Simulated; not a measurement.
# CsNa: geometry and frequencies at several levels

The task, for CsNa: geometry and frequencies at several levels.

Method: the levels named in each step.

## Step 1: The starting structure

Bond lengths: Na1–Cs2 3.384 Å.

As a file:

```xyz
2

Na    0.0000    0.0000    0.0000
Cs    0.0000    0.0000    3.3844
```

## Step 2: A rough first relaxation, PBE-D4/def2-SVP

File input.yaml:

```yaml
crystal:
  periodic: [false, false, false]
  atoms:
    - { symbol: Na, position_ang: [0.0, 0.0, 0.0] }
    - { symbol: Cs, position_ang: [0.0, 0.0, 3.38436] }
basis:
  gaussian: { orbitals: def2-SVP }
hamiltonian:
  xc: pbe
  dispersion: d4
relax:
  f_tol: 0.03
  max_steps: 200
```

Command:

```sh
> dft run input.yaml --threads 1 --pin off --max-ram 2560MiB --backend cpu --events-out ev --progress --plain --runs-dir out
```

The runs that follow: Relaxation, PBE0-D4/def2-TZVPP; Frequencies, PBE0-D4/def2-TZVPP; Relaxation, PBE-D4/def2-TZVPP; Frequencies, PBE-D4/def2-TZVPP; Relaxation, r2SCAN-D4/def2-TZVPP; Frequencies, r2SCAN-D4/def2-TZVPP; Relaxation, B3LYP-D4/def2-TZVPP; Frequencies, B3LYP-D4/def2-TZVPP; Relaxation, B2PLYP/def2-TZVPP; Frequencies, B2PLYP/def2-TZVPP.

Before running it: what results should come out? Wanted: Na1–Cs2 at B2PLYP/def2-TZVPP; frequencies at B2PLYP/def2-TZVPP.

The runs gave:

| quantity | value |
| --- | --- |
| Na1–Cs2 at B2PLYP/def2-TZVPP | 3.865 Å |
| frequencies at B2PLYP/def2-TZVPP | 98 cm⁻¹ |

In words: The Na–Cs distance spreads over 0.100 Å, from B2PLYP/def2-TZVPP (shortest) to r2SCAN-D4/def2-TZVPP. Against the measured dipole moment of CsNa, 4.7 D (Liu, Meijer, Perez-Rios, Phys. Chem. Chem. Phys. 22 (2020) 24191), the calculated 4.28 D is off by -9.0 %. That is B2PLYP/def2-TZVPP. No mode is imaginary, so the geometry is a minimum. Heavy atoms carry effective core potentials in def2 sets, and spin-orbit coupling is left out.

**Sources of the measured values.**

Liu, Meijer, Perez-Rios, Phys. Chem. Chem. Phys. 22 (2020) 24191 reports, for the gas of CsNa: dipole moment 4.7 D.

Cost: 11 timed runs behind this (inputs of 2 atoms) took 3.4 to 30 s of wall time each (median 6.7 s), on one thread of Intel Xeon 6975P-C (Granite Rapids). For example: PBE-D4/def2-TZVPP relaxation, 3.4 s; B3LYP-D4/def2-TZVPP relaxation, 4.4 s; PBE0-D4/def2-TZVPP vibrational analysis, 6.7 s; r2SCAN-D4/def2-TZVPP relaxation, 6.8 s; B2PLYP/def2-TZVPP relaxation, 10 s; B2PLYP/def2-TZVPP vibrational analysis, 30 s. Each time covers all that its run computed. The hosts were shared with other jobs. The program was a development build.
